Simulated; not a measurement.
# SiH2 on SiO2 (101), part 3 of 4

The task, for SiO2: prepare the clean (101) slab, then compare the adsorption sites of SiH2.

DFT PBE, scalar-relativistic, plane waves, PAW. The steps go on from the part before.

**5. Start: SiH2, hollow (nearest O)**

The input, input.yaml:

```yaml
crystal:
  lattice:
    - [5.0267386138, 0.0, 0.0]
    - [-2.5133693069, 4.4641491898, 0.0]
    - [0.0, 0.0, 28.2728652012]
  atoms:
    - { symbol: O, position: [0.2311027589, 0.6462280592, 0.3006416201] }
    - { symbol: Si, position: [0.3169824474, 0.6339648948, 0.355743153] }
    - { symbol: O, position: [0.4524392955, 0.4048785911, 0.3605904317] }
    - { symbol: O, position: [0.573616524, 0.9632105066, 0.3741103305] }
    - { symbol: O, position: [0.0107712111, 0.5215424222, 0.3876302294] }
    - { symbol: Si, position: [0.6462280592, 0.2924561185, 0.3924775082] }
    - { symbol: O, position: [0.5521177759, 0.2778488421, 0.4476378566] }
    - { symbol: Si, position: [0.5584446433, 0.2804433784, 0.5051443715] }
    - { symbol: O, position: [0.6393525863, 0.0275175889, 0.5233654552] }
    - { symbol: O, position: [0.8087016225, 0.6137134089, 0.5226318016] }
    - { symbol: O, position: [0.2198428034, 0.1945117078, 0.5235037808] }
    - { symbol: Si, position: [0.8894225455, 0.9410072185, 0.5444224068] }
    - { symbol: O, position: [0.88737939, 0.9346414187, 0.6015616203] }
    - { symbol: Si, position: [0.2207127234, 0.6013080854, 0.567606802] }
    - { symbol: H, position: [0.4300295407, 0.8372664777, 0.6017095153] }
    - { symbol: H, position: [0.011395906, 0.3653496931, 0.6017095153] }
basis:
  ecutwfc: 420
kpoints:
  mp_grid: { grid: [6, 6, 1] }
hamiltonian:
  xc: pbe
scf:
  occupations: { method: gaussian, width: 0.05 }
output:
  forces: true
  eigenvalues: true
  write_density: true
  write_potential: true
  elf: true
  volumetric_format: npy
relax:
  adjacent_minimum: "off"
  f_tol: 0.03
  max_steps: 70
  constraints: [{ sites: [0, 1, 2, 3, 4, 5] }]
efield:
  axis: 3
  dipole_correction: true
  ramp_width: 0.04
```

Command:

```sh
$ dft run input.yaml --threads 4 --pin off --max-ram 10240MiB --backend cpu --events-out ev --progress --plain --runs-dir out
```

The log of the run:

```text
Warning: RAYON_NUM_THREADS=4 ignored (pool sized by the plan → 4); use --threads N
Engine: dft, aarch64-unknown-linux-gnu
Pseudopotentials: kind: paw
Pseudopotential: O, paw, valence charge 6, recommended cutoff 420 eV (normal), O.paw
Pseudopotential: Si, paw, valence charge 4, recommended cutoff 420 eV (normal), Si.paw
Pseudopotential: H, paw, valence charge 1, recommended cutoff 420 eV (normal), H.paw
Functional definition: PBE
  parameter kappa = 0.804
  parameter beta = 0.06672455060314922
  exchange = pbe_x(kappa = kappa, mu = beta*pi^2/3)
  correlation = pbe_c(beta = beta)
Crystal: 16 atoms, lattice volume = 634.446 Å³
Basis set: ecut = 420 eV, 12473 PW (Γ), exchange–correlation on 72×72×384 points (8 copies of the dense FFT grid, shifted against one another)
Bands: 54, of which v1, the nominal top of the filled ones, is band 38 counted from 1 (37 counted from 0)
Symmetry: 1 space group operations
Space group: P1 (ITA 1), of the structure as read, at distance tolerance 8.6e-5 Å
k-points: 20 of 36 (time reversal used)
Non-local potential: O, projectors of the file, l = 0: 2, l = 1: 2, l = 2: 1
Non-local potential: Si, projectors of the file, l = 0: 2, l = 1: 2, l = 2: 2
Non-local potential: H, projectors of the file, l = 0: 2, l = 1: 1
PAW form: soft (Blöchl's): semilocal exchange-correlation on the pseudo side does not see the compensation charge
PAW one-centre angular grid: O, 110 points (default); XC on 64 Gauss nodes
PAW one-centre angular grid: Si, 110 points (default); XC on 64 Gauss nodes
PAW one-centre angular grid: H, 110 points (default); XC on 64 Gauss nodes
Initial density: superposition of atomic densities (neutral atoms: chi_scale 0, normalization atom), corrected by the library's trained network
Initial wavefunctions: pseudopotential atomic-orbital guess
Functional: x = pbe(κ = 0.804, μ = 0.2195149727645171), c = pbe(β = 0.06672455060314922)
SCF iter   1: F=—  HF=-8322.519041 eV  |F-HF|=—  |Δ(HF+E_count)|=         —  Δρ=2.02e-2  dr2=1.58e1  ethr=1.77e-3  p=0.308 e·Å  D=8.79e-2 V/Å  ΔV_dip=-2.49 eV  dr2_dipole=4.67e0  V_vac-E_F(+/−)=6.49/8.98 eV  ⟨swp⟩=9.3  Hψ=6697  notcnv=0  defer=145
efield: sawtooth ramp at fractional position 0.9312 (placed from the atoms, in the widest stretch of the axis that holds none; the zero of the levels goes with the place), width 0.0400; the density the first Hamiltonian is built on has a dipole p = 0.308 e·Å; the dipole correction subtracts the counter field D = 8.79e-2 V/Å, which shifts the + side's vacuum level by -2.49 eV against the − side's; the planar-averaged density in the ramp window peaks in size at 2.5e-6 e/Å³
preconditioner: auto → Resta (q_TF=auto, 1.916 Å⁻¹)  ε∞=1.8  [insulator: Δε(μ)=0.245 eV  Ē_g=14.665 eV  σ=0.050 eV  W_gap=1.00  n_scr=82 (ndim 8)  ℏωp=12.8 eV  f_vac=0.666  D(μ)=0.01/eV (n_scr^D=0)  ε∞_Penn≈1.8  vacuum switching on, ρ_ref=1.6e-2 e/Å³]
SCF iter   2: F=—  HF=-8401.275231 eV  |F-HF|=—  |Δ(HF+E_count)|=    7.88e1  Δρ=1.73e-1  dr2=2.41e3  ethr=1.77e-3  p=2.171 e·Å  D=6.19e-1 V/Å  ΔV_dip=-17.51 eV  dr2_dipole=1.14e3  V_vac-E_F(+/−)=-1.36/16.15 eV  ⟨swp⟩=9.6  Hψ=4144  notcnv=0  defer=156  recentre
preconditioner: auto → LDOS  [metal: Δε(μ)=0.022 eV  Ē_g=11.315 eV  σ=0.050 eV  W_gap=0.24  n_scr=82 (ndim 8)  ℏωp=12.0 eV  f_vac=0.668  D(μ)=6.67/eV (n_scr^D=12)  β→1.0]
SCF iter   3: F=—  HF=-8322.160940 eV  |F-HF|=—  |Δ(HF+E_count)|=    7.91e1  Δρ=1.28e-2  dr2=2.74e0  ethr=1.77e-3  p=0.367 e·Å  D=1.05e-1 V/Å  ΔV_dip=-2.96 eV  dr2_dipole=7.46e-1  V_vac-E_F(+/−)=6.01/8.97 eV  ⟨swp⟩=5.0  Hψ=2742  notcnv=0  defer=206
SCF iter   4: F=—  HF=-8322.136173 eV  |F-HF|=—  |Δ(HF+E_count)|=   2.48e-2  Δρ=7.26e-3  dr2=4.86e-1  ethr=1.77e-3  p=0.339 e·Å  D=9.67e-2 V/Å  ΔV_dip=-2.73 eV  dr2_dipole=5.79e-2  V_vac-E_F(+/−)=6.26/9.00 eV  ⟨swp⟩=1.6  Hψ=1288  notcnv=0  defer=198
SCF iter   5: F=—  HF=-8322.139771 eV  |F-HF|=—  |Δ(HF+E_count)|=   3.60e-3  Δρ=1.32e-2  dr2=1.93e0  ethr=6.40e-4  p=0.330 e·Å  D=9.41e-2 V/Å  ΔV_dip=-2.66 eV  dr2_dipole=4.56e-1  V_vac-E_F(+/−)=6.35/9.01 eV  ⟨swp⟩=1.0  Hψ=1260  notcnv=0  defer=204  recentre
SCF iter   6: F=—  HF=-8322.127037 eV  |F-HF|=—  |Δ(HF+E_count)|=   1.27e-2  Δρ=8.97e-3  dr2=1.53e0  ethr=6.40e-4  p=0.328 e·Å  D=9.35e-2 V/Å  ΔV_dip=-2.64 eV  dr2_dipole=3.92e-1  V_vac-E_F(+/−)=6.40/9.04 eV  ⟨swp⟩=1.0  Hψ=876  notcnv=0  defer=204
SCF iter   7: F=—  HF=-8322.109155 eV  |F-HF|=—  |Δ(HF+E_count)|=   1.79e-2  Δρ=3.75e-3  dr2=5.38e-1  ethr=6.40e-4  p=0.310 e·Å  D=8.85e-2 V/Å  ΔV_dip=-2.50 eV  dr2_dipole=1.30e-1  V_vac-E_F(+/−)=6.58/9.08 eV  ⟨swp⟩=1.0  Hψ=876  notcnv=0  defer=204
SCF iter   8: F=—  HF=-8322.203567 eV  |F-HF|=—  |Δ(HF+E_count)|=   9.44e-2  Δρ=2.63e-2  dr2=2.28e1  ethr=6.40e-4  p=0.333 e·Å  D=9.49e-2 V/Å  ΔV_dip=-2.68 eV  dr2_dipole=7.11e0  V_vac-E_F(+/−)=6.48/9.16 eV  ⟨swp⟩=1.7  Hψ=929  notcnv=0  defer=204  recentre
SCF iter   9: F=—  HF=-8322.096662 eV  |F-HF|=—  |Δ(HF+E_count)|=   1.07e-1  Δρ=3.42e-3  dr2=1.36e-1  ethr=6.40e-4  p=0.321 e·Å  D=9.15e-2 V/Å  ΔV_dip=-2.59 eV  dr2_dipole=2.12e-3  V_vac-E_F(+/−)=6.55/9.14 eV  ⟨swp⟩=1.2  Hψ=1239  notcnv=0  defer=199
SCF iter  10: F=—  HF=-8322.172803 eV  |F-HF|=—  |Δ(HF+E_count)|=   7.61e-2  Δρ=2.37e-2  dr2=1.93e1  ethr=1.79e-4  p=0.369 e·Å  D=1.05e-1 V/Å  ΔV_dip=-2.97 eV  dr2_dipole=6.17e0  V_vac-E_F(+/−)=6.29/9.27 eV  ⟨swp⟩=2.9  Hψ=1037  notcnv=0  defer=202  recentre
SCF iter  11: F=—  HF=-8322.084913 eV  |F-HF|=—  |Δ(HF+E_count)|=   8.79e-2  Δρ=3.73e-3  dr2=2.20e-1  ethr=1.79e-4  p=0.342 e·Å  D=9.75e-2 V/Å  ΔV_dip=-2.76 eV  dr2_dipole=3.87e-2  V_vac-E_F(+/−)=6.45/9.21 eV  ⟨swp⟩=1.6  Hψ=1263  notcnv=0  defer=202
SCF iter  12: F=—  HF=-8322.076761 eV  |F-HF|=—  |Δ(HF+E_count)|=   8.15e-3  Δρ=4.21e-3  dr2=4.24e-1  ethr=1.79e-4  p=0.372 e·Å  D=1.06e-1 V/Å  ΔV_dip=-3.00 eV  dr2_dipole=1.00e-1  V_vac-E_F(+/−)=6.30/9.30 eV  ⟨swp⟩=2.0  Hψ=1073  notcnv=0  defer=202
SCF iter  13: F=—  HF=-8322.072727 eV  |F-HF|=—  |Δ(HF+E_count)|=   4.03e-3  Δρ=1.70e-3  dr2=4.24e-2  ethr=1.79e-4  p=0.398 e·Å  D=1.14e-1 V/Å  ΔV_dip=-3.21 eV  dr2_dipole=2.22e-3  V_vac-E_F(+/−)=6.11/9.32 eV  ⟨swp⟩=2.0  Hψ=917  notcnv=0  defer=202
SCF iter  14: F=—  HF=-8322.069231 eV  |F-HF|=—  |Δ(HF+E_count)|=   3.50e-3  Δρ=2.33e-3  dr2=9.68e-2  ethr=5.58e-5  p=0.364 e·Å  D=1.04e-1 V/Å  ΔV_dip=-2.93 eV  dr2_dipole=2.39e-2  V_vac-E_F(+/−)=6.37/9.30 eV  ⟨swp⟩=2.1  Hψ=1021  notcnv=0  defer=200  recentre
SCF iter  15: F=—  HF=-8322.068777 eV  |F-HF|=—  |Δ(HF+E_count)|=   4.54e-4  Δρ=1.88e-3  dr2=1.14e-2  ethr=5.58e-5  p=0.355 e·Å  D=1.01e-1 V/Å  ΔV_dip=-2.87 eV  dr2_dipole=6.47e-4  V_vac-E_F(+/−)=6.44/9.31 eV  ⟨swp⟩=1.1  Hψ=1189  notcnv=0  defer=205
SCF iter  16: F=—  HF=-8322.068510 eV  |F-HF|=—  |Δ(HF+E_count)|=   2.67e-4  Δρ=1.50e-3  dr2=7.82e-3  ethr=1.51e-5  p=0.348 e·Å  D=9.93e-2 V/Å  ΔV_dip=-2.81 eV  dr2_dipole=8.33e-4  V_vac-E_F(+/−)=6.50/9.31 eV  ⟨swp⟩=1.2  Hψ=951  notcnv=0  defer=205
SCF iter  17: F=—  HF=-8322.068449 eV  |F-HF|=—  |Δ(HF+E_count)|=   6.15e-5  Δρ=6.27e-4  dr2=2.69e-3  ethr=1.03e-5  p=0.346 e·Å  D=9.87e-2 V/Å  ΔV_dip=-2.79 eV  dr2_dipole=4.00e-4  V_vac-E_F(+/−)=6.52/9.31 eV  ⟨swp⟩=1.1  Hψ=875  notcnv=0  defer=205
SCF iter  18: F=—  HF=-8322.068511 eV  |F-HF|=—  |Δ(HF+E_count)|=   6.25e-5  Δρ=2.10e-4  dr2=2.96e-4  ethr=3.54e-6  p=0.345 e·Å  D=9.85e-2 V/Å  ΔV_dip=-2.78 eV  dr2_dipole=6.62e-6  V_vac-E_F(+/−)=6.52/9.31 eV  ⟨swp⟩=1.4  Hψ=960  notcnv=0  defer=205
SCF iter  19: F=—  HF=-8322.068588 eV  |F-HF|=—  |Δ(HF+E_count)|=   7.66e-5  Δρ=1.15e-4  dr2=8.97e-5  ethr=3.90e-7  p=0.345 e·Å  D=9.84e-2 V/Å  ΔV_dip=-2.78 eV  dr2_dipole=2.25e-6  V_vac-E_F(+/−)=6.53/9.31 eV  ⟨swp⟩=2.2  Hψ=1282  notcnv=0  defer=205
SCF iter  20: F=—  HF=-8322.068616 eV  |F-HF|=—  |Δ(HF+E_count)|=   2.78e-5  Δρ=1.94e-4  dr2=9.01e-5  ethr=1.18e-7  p=0.345 e·Å  D=9.84e-2 V/Å  ΔV_dip=-2.78 eV  dr2_dipole=2.38e-6  V_vac-E_F(+/−)=6.53/9.31 eV  ⟨swp⟩=1.1  Hψ=929  notcnv=0  defer=205
SCF iter  21: F=—  HF=-8322.068636 eV  |F-HF|=—  |Δ(HF+E_count)|=   1.98e-5  Δρ=4.80e-4  dr2=4.52e-4  ethr=1.18e-7  p=0.345 e·Å  D=9.84e-2 V/Å  ΔV_dip=-2.78 eV  dr2_dipole=3.30e-6  V_vac-E_F(+/−)=6.53/9.31 eV  ⟨swp⟩=1.0  Hψ=873  notcnv=0  defer=205  recentre
SCF iter  22: F=-8322.068637 eV  HF=-8322.068626 eV  |F-HF|=1.04e-5  |Δ(HF+E_count)|=   9.38e-6  Δρ=3.81e-5  dr2=9.32e-6  ethr=2.96e-8  p=0.345 e·Å  D=9.84e-2 V/Å  ΔV_dip=-2.78 eV  dr2_dipole=6.43e-8  V_vac-E_F(+/−)=6.53/9.31 eV  ⟨swp⟩=28.9  Hψ=13512  notcnv=0
SCF 1 converged in 22 iterations: F = -8322.068637 eV  dr2 = 9.32e-6
relax step   1: F+E_penalty+E_count = -8322.06863666 eV  Δ(F+E_penalty+E_count) = +0.000e0 eV  max|allowed force component| = 3.163e0 eV/Å  Δτ_max = 0.0000 Å  (22 SCF iters, dr2 threshold 2.25e-5 eV, accepted)
[... from here on, the SCF cycles and remarks between the steps are left out, and one step in 5 is shown ...]
relax step   2: F+E_penalty+E_count = -8322.73688453 eV  Δ(F+E_penalty+E_count) = -6.682e-1 eV  max|allowed force component| = 1.844e0 eV/Å  Δτ_max = 0.1948 Å  (16 SCF iters, dr2 threshold 1.00e-4 eV, accepted)
relax step   5: F+E_penalty+E_count = -8324.89183876 eV  Δ(F+E_penalty+E_count) = -8.769e-1 eV  max|allowed force component| = 1.635e0 eV/Å  Δτ_max = 0.1975 Å  (15 SCF iters, dr2 threshold 1.00e-4 eV, accepted)
relax step  10: F+E_penalty+E_count = -8326.04828282 eV  Δ(F+E_penalty+E_count) = -1.211e-1 eV  max|allowed force component| = 2.719e-1 eV/Å  Δτ_max = 0.1970 Å  (19 SCF iters, dr2 threshold 5.16e-5 eV, accepted)
relax step  15: F+E_penalty+E_count = -8326.34871448 eV  Δ(F+E_penalty+E_count) = -3.516e-2 eV  max|allowed force component| = 1.535e-1 eV/Å  Δτ_max = 0.1903 Å  (19 SCF iters, dr2 threshold 8.95e-5 eV, accepted)
relax step  20: F+E_penalty+E_count = -8326.41334395 eV  Δ(F+E_penalty+E_count) = -3.915e-3 eV  max|allowed force component| = 1.489e-1 eV/Å  Δτ_max = 0.1953 Å  (26 SCF iters, dr2 threshold 5.59e-6 eV, accepted)
relax step  25: F+E_penalty+E_count = -8326.45713486 eV  Δ(F+E_penalty+E_count) = -1.461e-2 eV  max|allowed force component| = 3.042e-1 eV/Å  Δτ_max = 0.1952 Å  (19 SCF iters, dr2 threshold 2.87e-5 eV, accepted)
relax step  30: F+E_penalty+E_count = -8326.53917560 eV  Δ(F+E_penalty+E_count) = -7.710e-3 eV  max|allowed force component| = 2.084e-1 eV/Å  Δτ_max = 0.1972 Å  (18 SCF iters, dr2 threshold 5.79e-6 eV, accepted)
relax step  35: F+E_penalty+E_count = -8326.54584148 eV  Δ(F+E_penalty+E_count) = -9.394e-7 eV  max|allowed force component| = 2.961e-2 eV/Å  Δτ_max = 0.0000 Å  (9 SCF iters, accepted)
relax step  40: F+E_penalty+E_count = -8326.54080533 eV  Δ(F+E_penalty+E_count) = +7.658e-3 eV  max|allowed force component| = 2.159e-1 eV/Å  Δτ_max = 0.1967 Å  (18 SCF iters, dr2 threshold 6.51e-6 eV, rejected (line search))
relax step  45: F+E_penalty+E_count = -8326.55785806 eV  Δ(F+E_penalty+E_count) = -1.922e-3 eV  max|allowed force component| = 1.231e-1 eV/Å  Δτ_max = 0.0881 Å  (18 SCF iters, dr2 threshold 6.87e-6 eV, accepted)
relax step  50: F+E_penalty+E_count = -8326.56834560 eV  Δ(F+E_penalty+E_count) = -9.264e-4 eV  max|allowed force component| = 5.345e-2 eV/Å  Δτ_max = 0.0630 Å  (11 SCF iters, dr2 threshold 8.68e-6 eV, accepted)
relax step  55: F+E_penalty+E_count = -8326.57103374 eV  Δ(F+E_penalty+E_count) = -1.427e-3 eV  max|allowed force component| = 1.710e-2 eV/Å  Δτ_max = 0.0470 Å  (18 SCF iters, accepted)
relax step  56: F+E_penalty+E_count = -8326.57143909 eV  Δ(F+E_penalty+E_count) = -4.053e-4 eV  max|allowed force component| = 1.277e-2 eV/Å  Δτ_max = 0.0314 Å  (11 SCF iters, accepted)
WARN: The output density's exchange-correlation potential varies sharply where the density is thin. Do not read a vacuum level from v_tot or v_xc, or from such a field of the output density. On a cell that repeats whose density bears no net charge and no dipole along the vacuum's axis use v_es (v_loc + v_h of the components); under efield.dipole_correction with no amplitude use v_es + v_field, which holds any external_charges[].barrier, or the levels of the report's work_function block, which leave it out; under a non-zero efield.amplitude the vacuum is tilted and has no level; on a cell that repeats and bears such a dipole with no correction it is tilted too, and efield.dipole_correction with no amplitude gives each side of its ramp a level where efield: is served; in a cell that repeats whose density bears a net charge (total_charge, or a fill off its count) it is curved and has none; of a slab under crystal.periodic whose density bears no net charge use v_es, which has a level on each side, short of where the two are joined; of another it falls or rises all the way out and has none; of a slab beside external_charges read slab_vacuum_level instead, which it has where they leave it neutral. The grid or the basis barely resolves most such structure, and the values can differ between equally converged runs; as a rule a tighter scf.convergence.dr2_threshold does not remove it. Where the density itself ripples (under the LDA too) a higher basis.ecutwfc lessens it. The files hold the spikes' plane waves up to the density's cutoff. Files: v_tot_of_output_density and the like, and their columns of v_z.tsv (output.write_potential); v_xc_of_output_density and the like, and their columns of v_comp_z.tsv (output.write_potential_components). Measured: with its Gaussian average of σ = 0.25 Å subtracted twice, the exchange-correlation potential is over 0.1 eV at 995 of the grid points where the equally averaged density (valence and model cores) is under 1e-3 e/Å³, and 1.03 eV at the most among them, at an averaged density of 9.4e-4 e/Å³. The input density's (outcome.potential() and, of a run that writes arrays, v_tot and v_xc) is over 0.1 eV, so measured, at 3443 points of its own thin density, 1.02 eV at the most. See output.write_potential in the manual, Limitations
SCF converged after 11 iterations
Free energy (F): -8326.571439 eV
Harris-Foulkes:  -8326.571439 eV  (|F-HF|=4.44e-7)
Internal energy: -8326.534680 eV  (E = F + TS)
E sigma→0 (E₀):  -8326.553060 eV
Entropy (-TS):   -0.036759 eV (-2.297 meV/atom)
Fermi energy:    -3.509874 eV
Dipole field:    D = 0.183604 V/Å  (p = 0.643749 e·Å, saw-weighted, corrected)
Work function:   Φ+ = 4.1207 eV   Φ− = 9.3117 eV
Levels:          The Fermi level and band energies are counted from a zero that moves with the ramp; work functions are not
--- Per-component energies (eV) ---
  E_band       = -884.162708
  E_kinetic    = 1842.023751
  E_local      = -50872.269952  (includes V_loc(G=0)·N_el)
  E_nonlocal   = 556.868421
  E_hartree    = 24521.459739
  E_xc         = -958.110765
  E_vxc        = -1104.311432  (∫ρ·V_xc dr)
  E_paw        = -3995.240408  (= ΣΔE_a)
  E_vpaw       = -343.987213  (= ΣTr[D̂ρ^β])
  E_aug_tail   = 0.020658  (compensation charges beyond the density's cutoff)
  E_efield     = 0.059098  (sawtooth field / dipole correction)
  E_vefield    = -5.423074  (∫n·V_field dr)
  E_ewald      = 20578.654777
  E_smearing   = -0.036759  (= −TS)
  E_closure    = -0.000000  (closes the sum)
  Σ components = -8326.571439   (vs F -8326.571439, Δ=0.00e0)
--- Forces (eV/Å), atoms counted from 1 ---
  atom   1  O     -0.01512162     0.03125662     0.11599174
  atom   2  Si    -0.05415589    -0.03782671    -1.48863665
  atom   3  O      0.39013523    -0.21354627     0.84095505
  atom   4  O      0.08549107     0.47818401     0.77843104
  atom   5  O     -0.46991187    -0.24483317     0.86014769
  atom   6  Si     0.07143421    -0.02721743    -1.10685949
  atom   7  O     -0.00947302     0.00997604    -0.00060342
  atom   8  Si    -0.00324491    -0.00607214     0.00388391
  atom   9  O      0.01039494     0.00020961     0.00576043
  atom  10  O      0.00252797    -0.00082628    -0.00183114
  atom  11  O      0.00212454     0.00833830    -0.01276904
  atom  12  Si    -0.00722035     0.00443945     0.00888586
  atom  13  O     -0.00643696    -0.00486082    -0.00538656
  atom  14  Si     0.00686664    -0.00227349    -0.00140065
  atom  15  H     -0.00292202     0.00338357    -0.00002235
  atom  16  H     -0.00044282     0.00168648     0.00347479
  max |Σ_I F_I| component: 4.51e-5 eV/Å
--- Band table (eV; the first three rows and the last of 20) ---
[... 4 lines left out ...]
--- Relaxed structure (56 steps of the walk, 53 accepted, 0 SCFs on fresh bases) ---
  F+E_penalty+E_count = -8326.57143909 eV   max|allowed force component| = 1.277e-2 eV/Å
  atoms:
    - { symbol: O, position: [0.23110275889999998, 0.6462280592, 0.30064162010000006] }
    - { symbol: Si, position: [0.3169824474, 0.6339648948, 0.35574315300000003] }
    - { symbol: O, position: [0.45243929550000006, 0.4048785911000001, 0.36059043170000005] }
    - { symbol: O, position: [0.573616524, 0.9632105066, 0.37411033050000003] }
    - { symbol: O, position: [0.010771211100000067, 0.5215424222000001, 0.3876302294000001] }
    - { symbol: Si, position: [0.6462280592000001, 0.29245611850000003, 0.39247750820000005] }
    - { symbol: O, position: [0.5583457304986885, 0.28186454317226184, 0.4486726821909282] }
    - { symbol: Si, position: [0.4750005163262783, 0.2202402880801606, 0.503326668676632] }
    - { symbol: O, position: [0.539839045439033, -0.03696425821656062, 0.5258770687204439] }
    - { symbol: O, position: [0.6762249836264254, 0.5274053280468316, 0.5340291693859801] }
    - { symbol: O, position: [0.11127300322475717, 0.09754603762841013, 0.5113819965121588] }
    - { symbol: Si, position: [0.8031760780635946, 0.8834439389903967, 0.5403480226702793] }
    - { symbol: O, position: [0.8810093877797331, 0.9592170698753121, 0.5973144427852932] }
    - { symbol: Si, position: [-0.21640536371312252, 0.84895476523571, 0.6515189731913139] }
    - { symbol: H, position: [-0.07710846630669899, 1.1176390031659225, 0.6834921196699751] }
    - { symbol: H, position: [-0.5565951290439255, 0.6563722380520882, 0.6581771716679395] }
```

It took 32 min on 4 threads of Arm Neoverse V2, shared host; peak memory 1.5 GiB.

Relaxation path:

| step | E - E(step 1) (eV/cell) | largest force component (eV/Å) |
| --- | --- | --- |
| 1 | 0.0000 | 3.1627 |
| 2 | -0.6682 | 1.8437 |
| 3 | -1.2727 | 1.6161 |
| 4 | -1.9463 | 2.0319 |
| 5 | -2.8232 | 1.6350 |
| 6 | -3.0909 | 3.1119 |
| 7 | -3.4902 | 0.8727 |
| 8 | -3.7049 | 0.5535 |
| 9 | -3.8585 | 0.3583 |
| 10 | -3.9796 | 0.2719 |
| 11 | -4.0728 | 0.2649 |
| 12 | -4.1492 | 0.2527 |
| 13 | -4.2037 | 0.2555 |
| 14 | -4.2449 | 0.2992 |
| 15 | -4.2801 | 0.1535 |
| 16 | -4.3039 | 0.1165 |
| 17 | -4.3209 | 0.1034 |
| 18 | -4.3329 | 0.1059 |
| 19 | -4.3408 | 0.0890 |
| 20 | -4.3447 | 0.1489 |
| 21 | -4.3475 | 0.2042 |
| 22 | -4.3510 | 0.3244 |
| 23 | -4.3605 | 0.2150 |
| 24 | -4.3739 | 0.2557 |
| 25 | -4.3885 | 0.3042 |
| 26 | -4.4065 | 0.3079 |
| 27 | -4.4263 | 0.2293 |
| 28 | -4.4511 | 0.0967 |
| 29 | -4.4628 | 0.1804 |
| 30 | -4.4705 | 0.2084 |
| 31 | -4.4747 | 0.1825 |
| 32 | -4.4759 | 0.0984 |
| 33 | -4.4765 | 0.0786 |
| 34 | -4.4772 | 0.0296 |
| 35 | -4.4772 | 0.0296 |
| 36 | -4.4778 | 0.0387 |
| 37 | -4.4782 | 0.0452 |
| 38 | -4.4789 | 0.0535 |
| 39 | -4.4798 | 0.0807 |
| 40 | -4.4722 | 0.2159 |
| 41 | -4.4825 | 0.0552 |
| 42 | -4.4840 | 0.1194 |
| 43 | -4.4856 | 0.0924 |
| 44 | -4.4873 | 0.1071 |
| 45 | -4.4892 | 0.1231 |
| 46 | -4.4913 | 0.1193 |
| 47 | -4.4949 | 0.1598 |
| 48 | -4.4969 | 0.1661 |
| 49 | -4.4988 | 0.1244 |
| 50 | -4.4997 | 0.0534 |
| 51 | -4.4996 | 0.0694 |
| 52 | -4.4997 | 0.0541 |
| 53 | -4.4997 | 0.0681 |
| 54 | -4.5010 | 0.0348 |
| 55 | -4.5024 | 0.0171 |
| 56 | -4.5028 | 0.0128 |

Step 1 is the start. Steps 40, 51, 53 were tried and not accepted.

From step 5 to 6 the energy changes by -0.27 eV where the forces at both ends account for -0.04 eV, so the electrons probably changed state on the way.

This gives work function 4.12 eV (top face), 9.31 eV (bottom face); dipole along +c 0.644 e·Å per cell.

Density in a lattice plane of the grid's cell (edges 5.03 and 28.27 Å, at 0.634 of the third edge), which holds O and Si and H.

Values in e/Å³, 12 rows by 6 columns:
```
0.00 0.00 0.00 0.00 0.00 0.00
0.00 0.00 0.00 0.00 0.00 0.00
0.00 0.00 0.00 0.00 0.00 0.00
0.03 0.02 0.26 0.72 0.27 0.14
0.01 0.00 0.00 0.02 0.07 0.05
0.01 0.01 0.02 0.04 0.20 0.13
0.26 0.19 0.03 0.02 0.02 0.05
0.06 0.62 0.60 0.18 0.06 0.01
0.01 0.03 0.02 0.00 0.00 0.00
0.00 0.00 0.00 0.00 0.00 0.00
0.00 0.00 0.00 0.00 0.00 0.00
0.00 0.00 0.00 0.00 0.00 0.00
```
Columns run along the first of these edges and rows up along the second, over one cell in 6 and 12 even steps from the bottom left corner. Atoms in the plane (fractional): O at (0.23, 0.30), Si at (0.32, 0.36), H at (0.44, 0.66).

ELF in the same plane.

Values, 12 rows by 6 columns:
```
0.00 0.00 0.00 0.00 0.00 0.00
0.00 0.00 0.00 0.00 0.00 0.00
0.02 0.00 0.00 0.00 0.00 0.02
0.70 0.09 0.99 1.00 0.81 0.95
0.01 0.00 0.00 0.02 0.06 0.04
0.02 0.01 0.05 0.05 0.47 0.36
0.68 0.60 0.04 0.02 0.02 0.08
0.07 0.64 0.59 0.21 0.24 0.01
0.10 0.34 0.26 0.05 0.00 0.00
0.00 0.00 0.00 0.00 0.00 0.00
0.00 0.00 0.00 0.00 0.00 0.00
0.00 0.00 0.00 0.00 0.00 0.00
```
Columns run along the first of these edges and rows up along the second, over one cell in 6 and 12 even steps from the bottom left corner. Atoms in the plane (fractional): O at (0.23, 0.30), Si at (0.32, 0.36), H at (0.44, 0.66).

Both are smooth fields of the valence electrons: close to the nuclei they are not physical.

The highest ELF values outside the cores: 1.00 at H; 0.97 beside Si, off the lines to its neighbours, 1.2 Å from Si; 0.89 beside O, off the lines to its neighbours, 0.6 Å from O.

(Continued in part 4 of 4.)
